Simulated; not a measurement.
**InSe: symmetry broken, then relaxed**

Aim: for InSe, break the symmetry and see whether a relaxation comes back.

Method: DFT r2SCAN, scalar-relativistic, plane waves, PAW.

3 further runs of the same task are left out: 3 set aside as unsound or not needed.

## Step 1: The starting structure

It takes space group C2/m (No. 12, monoclinic). Conventional cell: a = 11.632 Å, b = 4.101 Å, c = 5.075 Å, α = 90.00°, β = 109.64°, γ = 90.00°. In (site symmetry m) is surrounded by 3 Se at 2.68 to 2.69 Å and 1 In at 2.80 Å. Around Se (site symmetry m) lie 3 In at 2.68 to 2.69 Å.

Coordinates:

```
CELL_PARAMETERS angstrom
-1.64238 0.00000 4.80226
5.81537 -2.05055 -0.07685
0.00000 8.20220 0.00000
ATOMIC_POSITIONS crystal
In 0.04783 0.77634 0.94409
In 0.04783 0.77634 0.44409
In 0.95217 0.22366 0.55591
In 0.95217 0.22366 0.05591
Se 0.66855 0.32369 0.83092
Se 0.66855 0.32369 0.33092
Se 0.33145 0.67631 0.66908
Se 0.33145 0.67631 0.16908
```

It is built from the cell relaxed beforehand with the same method (28.50 Å³/atom).

## Step 2: Zero of the scan

input.yaml reads:

```yaml
crystal:
  lattice:
    - [-1.6423826481, 0.0, 4.8022569849]
    - [5.8153674192, -2.0505493495, -0.0768517917]
    - [0.0, 8.202197398, 0.0]
  atoms:
    - { symbol: In, position: [0.0478327717, 0.7763413292, 0.9440853323] }
    - { symbol: In, position: [0.0478327717, 0.7763413292, 0.4440853323] }
    - { symbol: In, position: [0.9521672283, 0.2236586708, 0.5559146677] }
    - { symbol: In, position: [0.9521672283, 0.2236586708, 0.0559146677] }
    - { symbol: Se, position: [0.6685497399, 0.3236880748, 0.8309220187] }
    - { symbol: Se, position: [0.6685497399, 0.3236880748, 0.3309220187] }
    - { symbol: Se, position: [0.3314502601, 0.6763119252, 0.6690779813] }
    - { symbol: Se, position: [0.3314502601, 0.6763119252, 0.1690779813] }
basis:
  ecutwfc: 500
kpoints:
  mp_grid: { grid: [6, 4, 4] }
hamiltonian:
  xc: r2scan
scf:
  occupations: { method: gaussian, width: 0.05 }
output:
  forces: true
  stress: true
  eigenvalues: true
  write_density: true
  write_potential: true
  elf: true
  volumetric_format: npy
```

Command:

```console
> dft run input.yaml --threads 2 --pin off --max-ram 5120MiB --backend cpu --events-out ev --progress --plain --runs-dir out
```

The program printed:

```text
Warning: RAYON_NUM_THREADS=2 ignored (pool sized by the plan → 2); use --threads N
Engine: dft, x86_64-unknown-linux-gnu
Pseudopotentials: kind: paw
Pseudopotential: In, paw, valence charge 13, recommended cutoff 500 eV (meta_gga), In.paw
Pseudopotential: Se, paw, valence charge 16, recommended cutoff 500 eV (meta_gga), Se.paw
Functional definition: r2SCAN
  parameter k0 = 0.174
  parameter k1 = 0.065
  parameter a1 = 4.9479
  exchange = r2scan_x(k0 = k0, k1 = k1, a1 = a1)
  correlation = r2scan_c
Crystal: 8 atoms, lattice volume = 228.027 Å³
Basis set: ecut = 500 eV, 5793 PW (Γ), exchange–correlation on 160×180×240 points (64 copies of the dense FFT grid, shifted against one another)
Bands: 70, of which v1, the nominal top of the filled ones, is band 58 counted from 1 (57 counted from 0)
Symmetry: 4 space group operations
Space group: C2/m (ITA 12), of the structure as read, at distance tolerance 6.1e-5 Å
k-points: 52 of 96
Non-local potential: In, projectors of the file, l = 0: 2, l = 1: 2, l = 2: 2, l = 3: 2
Non-local potential: Se, projectors of the file, l = 0: 2, l = 1: 2, l = 2: 3, l = 3: 1
PAW form: soft (Blöchl's): semilocal exchange-correlation on the pseudo side does not see the compensation charge
PAW frozen core: In, regenerated for the run's functional (the file was generated under x = pbe(κ = 0.804, μ = 0.2195149727645171), c = pbe(β = 0.06672455060314922))
PAW frozen core: Se, regenerated for the run's functional (the file was generated under x = pbe(κ = 0.804, μ = 0.2195149727645171), c = pbe(β = 0.06672455060314922))
PAW one-centre angular grid: In, 590 points (default); XC on 289 of its mesh's 2783 points in the sphere
PAW one-centre angular grid: Se, 590 points (default); XC on 160 Gauss nodes
Initial density: superposition of atomic densities (neutral atoms: chi_scale 0, normalization atom), corrected by the library's trained network
Initial wavefunctions: pseudopotential atomic-orbital guess
Functional: x = r2scan, c = r2scan; τ floored in thin density (d = 2e-4 eV/Å³)
SCF iter   1: F=—  HF=-44364.964382 eV  |F-HF|=—  |Δ(HF+E_count)|=         —  Δρ=6.70e-3  dr2=8.71e-2  dr2_τ=2.81e-2  ethr=1.77e-3  ⟨swp⟩=6.2  Hψ=14371  notcnv=0  defer=19
preconditioner: auto → Resta (q_TF=auto, 2.438 Å⁻¹)  ε∞=3.1  [insulator: Δε(μ)=1.533 eV  Ē_g=14.694 eV  σ=0.050 eV  W_gap=1.00  n_scr=56 (ndim 8)  ℏωp=21.4 eV  f_vac=0.050  D(μ)=0.00/eV (n_scr^D=0)  ε∞_Penn≈3.1]
SCF iter   2: F=—  HF=-44364.988874 eV  |F-HF|=—  |Δ(HF+E_count)|=   2.45e-2  Δρ=2.96e-3  dr2=1.74e-2  dr2_τ=6.10e-4  ethr=7.50e-5  ⟨swp⟩=2.2  Hψ=6685  notcnv=0  defer=287
SCF iter   3: F=—  HF=-44364.989182 eV  |F-HF|=—  |Δ(HF+E_count)|=   3.08e-4  Δρ=7.48e-4  dr2=1.24e-3  dr2_τ=3.32e-5  ethr=1.50e-5  ⟨swp⟩=3.0  Hψ=5329  notcnv=0  defer=287
SCF iter   4: F=—  HF=-44364.989432 eV  |F-HF|=—  |Δ(HF+E_count)|=   2.50e-4  Δρ=2.32e-4  dr2=1.04e-4  dr2_τ=3.82e-6  ethr=1.07e-6  ⟨swp⟩=3.0  Hψ=6361  notcnv=0  defer=287
SCF iter   5: F=—  HF=-44364.989475 eV  |F-HF|=—  |Δ(HF+E_count)|=   4.27e-5  Δρ=6.03e-5  dr2=1.01e-5  dr2_τ=3.03e-7  ethr=8.98e-8  ⟨swp⟩=3.0  Hψ=6368  notcnv=0  defer=287
SCF iter   6: F=—  HF=-44364.989451 eV  |F-HF|=—  |Δ(HF+E_count)|=   2.31e-5  Δρ=1.48e-5  dr2=6.64e-7  dr2_τ=1.62e-8  ethr=8.72e-9  ⟨swp⟩=2.0  Hψ=5190  notcnv=0  defer=287
SCF iter   7: F=-44364.989452 eV  HF=-44364.989452 eV  |F-HF|=1.42e-8  |Δ(HF+E_count)|=   5.77e-7  Δρ=3.49e-6  dr2=3.04e-8  dr2_τ=1.43e-9  ethr=8.62e-11  ⟨swp⟩=13.7  Hψ=27361  notcnv=0
SCF 1 converged in 7 iterations: F = -44364.989452 eV  dr2 = 3.04e-8
SCF converged after 7 iterations
Free energy (F): -44364.989452 eV
Harris-Foulkes:  -44364.989452 eV  (|F-HF|=1.42e-8)
Internal energy: -44364.989452 eV  (E = F + TS)
E sigma→0 (E₀):  -44364.989452 eV
Fermi energy:    7.718593 eV
--- Per-component energies (eV) ---
  E_band       = -1866.483305
  E_kinetic    = 1444.417604
  E_local      = -15540.426443  (includes V_loc(G=0)·N_el)
  E_nonlocal   = -909.705660
  E_hartree    = 7180.670634
  E_xc         = -1195.616749
  E_vxc        = -847.286995  (∫ρ·V_xc dr)
  E_paw        = -24438.661380  (= ΣΔE_a)
  E_vpaw       = -424.798967  (= ΣTr[D̂ρ^β])
  E_aug_tail   = -0.000798  (compensation charges beyond the density's cutoff)
  E_vtau       = 49.979607  (kinetic-family band-sum trace: ∫τ·v_τ [+ j·A + Jᵃ·Aᵃ] dr)
  E_ewald      = -10902.469764
  E_core_change = -3.196898  (= ΣΔE_core)
  E_smearing   = -0.000000  (= −TS)
  E_closure    = 0.000000  (closes the sum)
  Σ components = -44364.989452   (vs F -44364.989452, Δ=0.00e0)
--- Forces (eV/Å), atoms counted from 1 ---
  atom   1  In    -0.00403144     0.00040708    -0.00017513
  atom   2  In    -0.00403144     0.00040708    -0.00017513
  atom   3  In     0.00403144    -0.00040708     0.00017513
  atom   4  In     0.00403144    -0.00040708     0.00017513
  atom   5  Se    -0.00537438    -0.00055911    -0.00271436
  atom   6  Se    -0.00537438    -0.00055911    -0.00271436
  atom   7  Se     0.00537438     0.00055911     0.00271436
  atom   8  Se     0.00537438     0.00055911     0.00271436
  max |Σ_I F_I| component: 0.00e0 eV/Å
--- Stress (GPa, compression-positive) ---
       -0.031162       0.004551      -0.016446
        0.004551       0.022594      -0.003410
       -0.016446      -0.003410       0.006820
  P = ⅓ Tr σ = -0.0006 GPa (-0.006 kbar)
--- Band table (eV; the first three rows and the last of 52) ---
  k-point 0: bands = ["-40.7694", "-40.7693", "-40.7691", "-40.7690", "-40.7690", "-40.7689", "-40.7689", "-40.7687", "-40.7441", "-40.7441", "-40.7439", "-40.7439", "-40.7437", "-40.7437", "-40.7435", "-40.7435", "-40.7320", "-40.7319", "-40.7319", "-40.7319", "-8.0715", "-8.0646", "-7.9691", "-7.9413", "-7.9074", "-7.7654", "-7.7508", "-7.7172", "-7.6804", "-7.6755", "-7.6750", "-7.6690", "-7.6231", "-7.6177", "-7.5971", "-7.5688", "-7.5401", "-7.5054", "-7.3802", "-7.3422", "-6.6524", "-5.4239", "-5.1638", "-4.9096", "0.8663", "1.8600", "2.2571", "3.1154", "3.3136", "4.4847", "4.7099", "4.7498", "4.9372", "5.0956", "5.3645", "5.5973", "5.7703", "5.8132", "8.9698", "9.7836", "10.0423", "10.2969", "11.0459", "11.0985", "11.1245", "11.8696", "12.2040", "12.8956", "13.0090", "13.4873"]
  k-point 1: bands = ["-40.7694", "-40.7693", "-40.7691", "-40.7690", "-40.7690", "-40.7689", "-40.7688", "-40.7688", "-40.7441", "-40.7441", "-40.7439", "-40.7439", "-40.7437", "-40.7437", "-40.7435", "-40.7435", "-40.7319", "-40.7319", "-40.7319", "-40.7319", "-8.0618", "-8.0605", "-7.9600", "-7.9391", "-7.9111", "-7.8076", "-7.7520", "-7.7041", "-7.6920", "-7.6743", "-7.6709", "-7.6621", "-7.6329", "-7.6268", "-7.5912", "-7.5676", "-7.5364", "-7.5106", "-7.3745", "-7.3475", "-6.5152", "-5.7336", "-4.9980", "-4.9007", "1.0955", "2.0326", "2.1197", "2.8550", "3.4876", "4.2107", "4.5902", "4.6306", "4.9046", "5.0324", "5.5598", "5.6317", "5.7383", "5.8655", "9.2318", "9.4366", "9.9588", "10.4244", "10.7819", "11.0839", "11.7719", "11.8655", "12.4176", "12.9441", "13.5812", "13.6845"]
  k-point 2: bands = ["-40.7693", "-40.7693", "-40.7690", "-40.7690", "-40.7690", "-40.7690", "-40.7688", "-40.7688", "-40.7441", "-40.7441", "-40.7439", "-40.7439", "-40.7437", "-40.7437", "-40.7435", "-40.7435", "-40.7319", "-40.7319", "-40.7319", "-40.7319", "-8.0546", "-8.0546", "-7.9371", "-7.9371", "-7.8917", "-7.8917", "-7.7219", "-7.7219", "-7.6847", "-7.6847", "-7.6550", "-7.6550", "-7.6436", "-7.6436", "-7.5786", "-7.5786", "-7.5232", "-7.5232", "-7.3607", "-7.3607", "-6.1688", "-6.1688", "-4.9048", "-4.9048", "1.6459", "1.6459", "2.4315", "2.4315", "3.8059", "3.8059", "4.4837", "4.4837", "4.9115", "4.9115", "5.6715", "5.6715", "5.8484", "5.8484", "9.5495", "9.5495", "9.9147", "9.9147", "10.5872", "10.5872", "12.8453", "12.8453", "13.0989", "13.0989", "13.3768", "13.3768"]
  k-point 51: bands = ["-40.7694", "-40.7694", "-40.7691", "-40.7691", "-40.7689", "-40.7689", "-40.7687", "-40.7687", "-40.7439", "-40.7439", "-40.7439", "-40.7439", "-40.7437", "-40.7437", "-40.7436", "-40.7436", "-40.7320", "-40.7320", "-40.7319", "-40.7319", "-8.0643", "-8.0643", "-7.9240", "-7.9240", "-7.8713", "-7.8713", "-7.7738", "-7.7738", "-7.7231", "-7.7231", "-7.6511", "-7.6511", "-7.6442", "-7.6442", "-7.5668", "-7.5668", "-7.5103", "-7.5103", "-7.3596", "-7.3596", "-5.8221", "-5.8221", "-5.1115", "-5.1115", "1.1842", "1.1842", "2.2605", "2.2605", "3.3286", "3.3286", "3.8014", "3.8014", "5.4865", "5.4865", "6.2096", "6.2096", "6.3302", "6.3302", "9.3993", "9.3993", "10.8030", "10.8030", "11.3414", "11.3414", "12.4116", "12.4116", "13.1519", "13.1519", "13.8094", "13.8094"]
```

Wall time 62 s (2 threads of Intel Xeon Platinum 8259CL at 2.50GHz (Skylake/Cascade Lake), shared host); peak memory 1.4 GiB.

Density in a lattice plane of the grid's cell (edges 5.08 and 8.20 Å, at 0.224 of the third edge), which holds In.

Values in e/Å³, 12 rows by 8 columns:
```
0.25 0.09 0.04 0.07 0.25 0.48 0.41 0.31
0.06 0.02 0.03 0.15 0.76 3.22 0.89 0.22
0.08 0.03 0.03 0.12 0.58 1.59 0.70 0.23
0.61 0.17 0.04 0.05 0.14 0.27 0.32 0.53
8.22 0.78 0.08 0.02 0.03 0.08 0.40 5.77
4.57 0.52 0.07 0.03 0.05 0.10 0.33 3.26
0.25 0.09 0.04 0.07 0.25 0.48 0.41 0.31
0.06 0.02 0.03 0.15 0.76 3.22 0.89 0.22
0.08 0.03 0.03 0.12 0.58 1.59 0.70 0.23
0.61 0.17 0.04 0.05 0.14 0.27 0.32 0.53
8.22 0.78 0.08 0.02 0.03 0.08 0.40 5.77
4.57 0.52 0.07 0.03 0.05 0.10 0.33 3.26
```
Columns run along the first of these edges and rows up along the second, over one cell in 8 and 12 even steps from the bottom left corner. Atoms in the plane (fractional): In at (0.95, 0.56), In at (0.95, 0.06).

ELF in the same plane.

Ten even steps from ' ' (0.00) to '@' (0.86):
```
----::..    --##%%%%**--::::
::::..    --%%@@@@@@@@%%==::
::..    ..##@@@@@@%%%%%%##==
..      ::%%@@@@%%##%%%%##++
::..    ..**@@@@@@%%@@%%##==
::::::    ::##@@@@@@@@##--::
----::::    ::++####++::::::
  ::::::..    ..::::::::..  
  ..--::..        ....::    
  --::::..    ..----::::::  
----::..    --##%%%%**--::::
::::..    --%%@@@@@@@@%%==::
::..    ..##@@@@@@%%%%%%##==
..      ::%%@@@@%%##%%%%##++
::..    ..**@@@@@@%%@@%%##==
::::::    ::##@@@@@@@@##--::
----::::    ::++####++::::::
  ::::::..    ..::::::::..  
  ..--::..        ....::    
  --::::..    ..----::::::  
```
Columns run along the first of these edges and rows up along the second, over one cell in 14 and 20 even steps from the bottom left corner. Atoms in the plane (fractional): In at (0.95, 0.56), In at (0.95, 0.06).

Both are smooth fields of the valence electrons: close to the nuclei they are not physical.

The highest ELF values outside the cores: 0.87 beside Se, off the lines to its neighbours, 1.0 Å from Se; 0.81 on the Se–In line, 0.9 Å from Se; 0.64 between the atoms, 1.5 Å from In.

The cell is repeated 2 times, 8 atoms in all. Reference values: F = -44364.9895 eV; pressure 0.00 GPa; largest force 0.006 eV/Å; gap on the mesh 1.53 eV.

## Step 3: The disturbance

A zone-boundary wave of random shape, sigma 0.05 Å. Displacements in the unstrained cell, with the mean shift removed:

| atom | ux (Å) | uy (Å) | uz (Å) |
| --- | --- | --- | --- |
| In1 | -0.033 | 0.001 | 0.036 |
| In2 | 0.033 | -0.001 | -0.036 |
| In3 | 0.013 | -0.033 | 0.093 |
| In4 | -0.013 | 0.033 | -0.093 |
| Se5 | 0.038 | -0.004 | 0.019 |
| Se6 | -0.038 | 0.004 | -0.019 |
| Se7 | -0.022 | -0.028 | -0.090 |
| Se8 | 0.022 | 0.028 | 0.090 |

## Step 4: Single point of the disturbed structure

input.yaml reads:

```yaml
crystal:
  lattice:
    - [-1.6423826481, 0.0, 4.8022569849]
    - [5.8153674192, -2.0505493495, -0.0768517917]
    - [0.0, 8.202197398, 0.0]
  atoms:
    - { symbol: In, position: [0.0552780179, 0.7728293872, 0.9433297225] }
    - { symbol: In, position: [0.0403875255, 0.7798532712, 0.4448409421] }
    - { symbol: In, position: [0.9716015157, 0.2313847042, 0.5538760695] }
    - { symbol: In, position: [0.9327329409, 0.2159326374, 0.0579532659] }
    - { symbol: Se, position: [0.672589028, 0.3314371844, 0.8323595457] }
    - { symbol: Se, position: [0.6645104518, 0.3159389652, 0.3294844917] }
    - { symbol: Se, position: [0.3126539001, 0.6671395401, 0.6633401073] }
    - { symbol: Se, position: [0.3502466201, 0.6854843103, 0.1748158553] }
basis:
  ecutwfc: 500
kpoints:
  mp_grid: { grid: [6, 4, 4] }
hamiltonian:
  xc: r2scan
scf:
  occupations: { method: gaussian, width: 0.05 }
output:
  forces: true
  stress: true
  eigenvalues: true
```

Command:

```console
> dft run input.yaml --threads 2 --pin off --max-ram 5120MiB --backend cpu --events-out ev --progress --plain --runs-dir out
```

The program printed (excerpt; [...] marks lines left out):

```text
Warning: RAYON_NUM_THREADS=2 ignored (pool sized by the plan → 2); use --threads N
[...]
Pseudopotentials: kind: paw
Pseudopotential: In, paw, valence charge 13, recommended cutoff 500 eV (meta_gga), In.paw
Pseudopotential: Se, paw, valence charge 16, recommended cutoff 500 eV (meta_gga), Se.paw
Functional definition: r2SCAN
[...]
Crystal: 8 atoms, lattice volume = 228.027 Å³
[...]
  atom   5  Se    -0.34434686    -0.10774764    -0.07808269
  atom   6  Se     0.35373025     0.20240878     0.02338270
  atom   7  Se     0.54368189    -0.03957674     0.95535517
  atom   8  Se    -0.21511963     0.00503895    -0.70404245
[...]
--- Stress (GPa, compression-positive) ---
        0.511287       0.078965       0.378433
        0.078965       0.169389      -0.084019
        0.378433      -0.084019       0.181952
  P = ⅓ Tr σ = 0.2875 GPa (2.875 kbar)
--- Band table (eV; the first three rows and the last of 52) ---
[...]
```

Run time: 69 s. Hardware: 2 threads of Intel Xeon Platinum 8259CL at 2.50GHz (Skylake/Cascade Lake), shared host; peak memory 1.3 GiB.

(Continued in part 2 of 3.)
